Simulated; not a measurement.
# The series with 47 electrons, Pr¹²⁺ to Md⁵⁴⁺

What does a rising nuclear charge do to the levels of a fixed set of electrons? The series is run ion by ion, each ion in its NIST ground configuration.

The numbers are computed with a radial shooting solver on a logarithmic mesh, Libxc functionals (scalar-relativistic Kohn-Sham, SCAN, spin-polarised, spherical densities, finite nucleus; open shells are filled with parallel spins first), except any that are marked as measured or tabulated.

## 1. The atom as given

- electrons: 47
- ions: Pr¹²⁺, Sm¹⁵⁺, Tb¹⁸⁺, Er²¹⁺, Lu²⁴⁺, W²⁷⁺, Ir³⁰⁺, Hg³³⁺, Bi³⁶⁺, Rn³⁹⁺, Ac⁴²⁺, U⁴⁵⁺, Am⁴⁸⁺, Cf⁵¹⁺, Md⁵⁴⁺
- configuration: NIST ground configuration of each

## 2. Pr¹²⁺, [Kr] 4d10 5s1

The run's settings:

```text
Z 59
configuration [Kr] 4d10 5s1 5p0 6s0 4f0
relativity scalar-relativistic
functional scan,scan
spin polarised
nucleus finite rms 4.8919 fm
c 137.035999084
```

## 3. Sm¹⁵⁺, [Kr] 4d10 4f1

The run's settings:

```text
Z 62
configuration [Kr] 4d10 4f1 5s0 5p0 5d0
relativity scalar-relativistic
functional scan,scan
spin polarised
nucleus finite rms 5.0819 fm
c 137.035999084
```

## 4. Tb¹⁸⁺, [Kr] 4d10 4f1

The run's settings:

```text
Z 65
configuration [Kr] 4d10 4f1 5s0 5p0 5d0
relativity scalar-relativistic
functional scan,scan
spin polarised
nucleus finite rms 5.06 fm
c 137.035999084
```

## 5. Er²¹⁺, [Kr] 4d10 4f1

The run's settings:

```text
Z 68
configuration [Kr] 4d10 4f1 5s0 5p0 5d0
relativity scalar-relativistic
functional scan,scan
spin polarised
nucleus finite rms 5.2516 fm
c 137.035999084
```

## 6. Lu²⁴⁺, [Kr] 4d10 4f1

The run's settings:

```text
Z 71
configuration [Kr] 4d10 4f1 5s0 5p0 5d0
relativity scalar-relativistic
functional scan,scan
spin polarised
nucleus finite rms 5.37 fm
c 137.035999084
```

## 7. W²⁷⁺, [Kr] 4d10 4f1

The run's settings:

```text
Z 74
configuration [Kr] 4d10 4f1 5s0 5p0 5d0
relativity scalar-relativistic
functional scan,scan
spin polarised
nucleus finite rms 5.3658 fm
c 137.035999084
```

## 8. Ir³⁰⁺, [Kr] 4d10 4f1

The run's settings:

```text
Z 77
configuration [Kr] 4d10 4f1 5s0 5p0 5d0
relativity scalar-relativistic
functional scan,scan
spin polarised
nucleus finite rms 5.4032 fm
c 137.035999084
```

## 9. Hg³³⁺, [Kr] 4d10 4f1

The run's settings:

```text
Z 80
configuration [Kr] 4d10 4f1 5s0 5p0 5d0
relativity scalar-relativistic
functional scan,scan
spin polarised
nucleus finite rms 5.4648 fm
c 137.035999084
```

## 10. Bi³⁶⁺, [Kr] 4d10 4f1

The run's settings:

```text
Z 83
configuration [Kr] 4d10 4f1 5s0 5p0 5d0
relativity scalar-relativistic
functional scan,scan
spin polarised
nucleus finite rms 5.5211 fm
c 137.035999084
```

## 11. Rn³⁹⁺, [Kr] 4d10 4f1

The run's settings:

```text
Z 86
configuration [Kr] 4d10 4f1 5s0 5p0 5d0
relativity scalar-relativistic
functional scan,scan
spin polarised
nucleus finite rms 5.6915 fm
c 137.035999084
```

## 12. Ac⁴²⁺, [Kr] 4d10 4f1

The run's settings:

```text
Z 89
configuration [Kr] 4d10 4f1 5s0 5p0 5d0
relativity scalar-relativistic
functional scan,scan
spin polarised
nucleus finite rms 5.6697 fm
c 137.035999084
```

## 13. U⁴⁵⁺, [Kr] 4d10 4f1

The run's settings:

```text
Z 92
configuration [Kr] 4d10 4f1 5s0 5p0 5d0
relativity scalar-relativistic
functional scan,scan
spin polarised
nucleus finite rms 5.8571 fm
c 137.035999084
```

## 14. Am⁴⁸⁺, [Kr] 4d10 4f1

The run's settings:

```text
Z 95
configuration [Kr] 4d10 4f1 5s0 5p0 5d0
relativity scalar-relativistic
functional scan,scan
spin polarised
nucleus finite rms 5.9048 fm
c 137.035999084
```

## 15. Cf⁵¹⁺, [Kr] 4d10 4f1

The run's settings:

```text
Z 98
configuration [Kr] 4d10 4f1 5s0 5p0 5d0
relativity scalar-relativistic
functional scan,scan
spin polarised
nucleus finite rms 5.8435 fm
c 137.035999084
```

## 16. Md⁵⁴⁺, [Kr] 4d10 4f1

The run's settings:

```text
Z 101
configuration [Kr] 4d10 4f1 5s0 5p0 5d0
relativity scalar-relativistic
functional scan,scan
spin polarised
nucleus finite rms 5.8921 fm
c 137.035999084
```

**Question.** What will these runs give? Wanted: for each run, ion; E; ε(5s down, empty); ε(5p up, empty); ε(5p down, empty); ε(5d up, empty); ε(5d down, empty); <r>(5d down).

The runs gave:

```tsv
ion	E (hartree)	ε(5s down, empty) (eV)	ε(5p up, empty) (eV)	ε(5p down, empty) (eV)	ε(5d up, empty) (eV)	ε(5d down, empty) (eV)	<r>(5d down) (bohr)
Sm¹⁵⁺	-10359.6176	-282.60	-252.73	-251.16	-208.06	-206.57	1.339
Tb¹⁸⁺	-11599.1169	-373.92	-337.18	-335.62	-283.76	-282.25	1.180
Er²¹⁺	-12919.1353	-476.79	-432.45	-430.87	-369.94	-368.39	1.057
Lu²⁴⁺	-14321.7437	-591.33	-538.50	-536.89	-466.49	-464.90	0.9586
W²⁷⁺	-15809.2259	-717.72	-655.35	-653.70	-573.36	-571.70	0.8780
Ir³⁰⁺	-17383.9623	-856.19	-783.05	-781.34	-690.51	-688.79	0.8104
Hg³³⁺	-19048.6982	-1007.0	-921.65	-919.89	-817.93	-816.14	0.7529
Bi³⁶⁺	-20806.5285	-1170.5	-1071.2	-1069.4	-955.64	-953.78	0.7032
Rn³⁹⁺	-22660.5964	-1347.1	-1231.9	-1230.1	-1103.6	-1101.7	0.6597
Ac⁴²⁺	-24615.4803	-1537.2	-1403.8	-1401.9	-1262.0	-1259.9	0.6215
U⁴⁵⁺	-26674.2886	-1741.2	-1587.1	-1585.1	-1430.6	-1428.5	0.5874
Am⁴⁸⁺	-28843.1179	-1959.7	-1781.8	-1779.7	-1609.7	-1607.5	0.5569
Cf⁵¹⁺	-31127.8952	-2193.5	-1988.1	-1986.0	-1799.2	-1796.9	0.5294
Md⁵⁴⁺	-33533.5275	-2443.2	-2206.3	-2204.0	-1999.1	-1996.8	0.5045
```

In words: From Sm¹⁵⁺ to Md⁵⁴⁺ the 5d down level deepens by a factor 9.67 and shrinks by a factor 2.65. The order of these tabulated levels, which need not hold every outer shell, does not change along the series.

Run times: 15 timed runs behind this (1 unconverged or failed) lasted 0.15 to 1.9 s of wall time each (median 0.17 s), on one thread (processor not recorded).
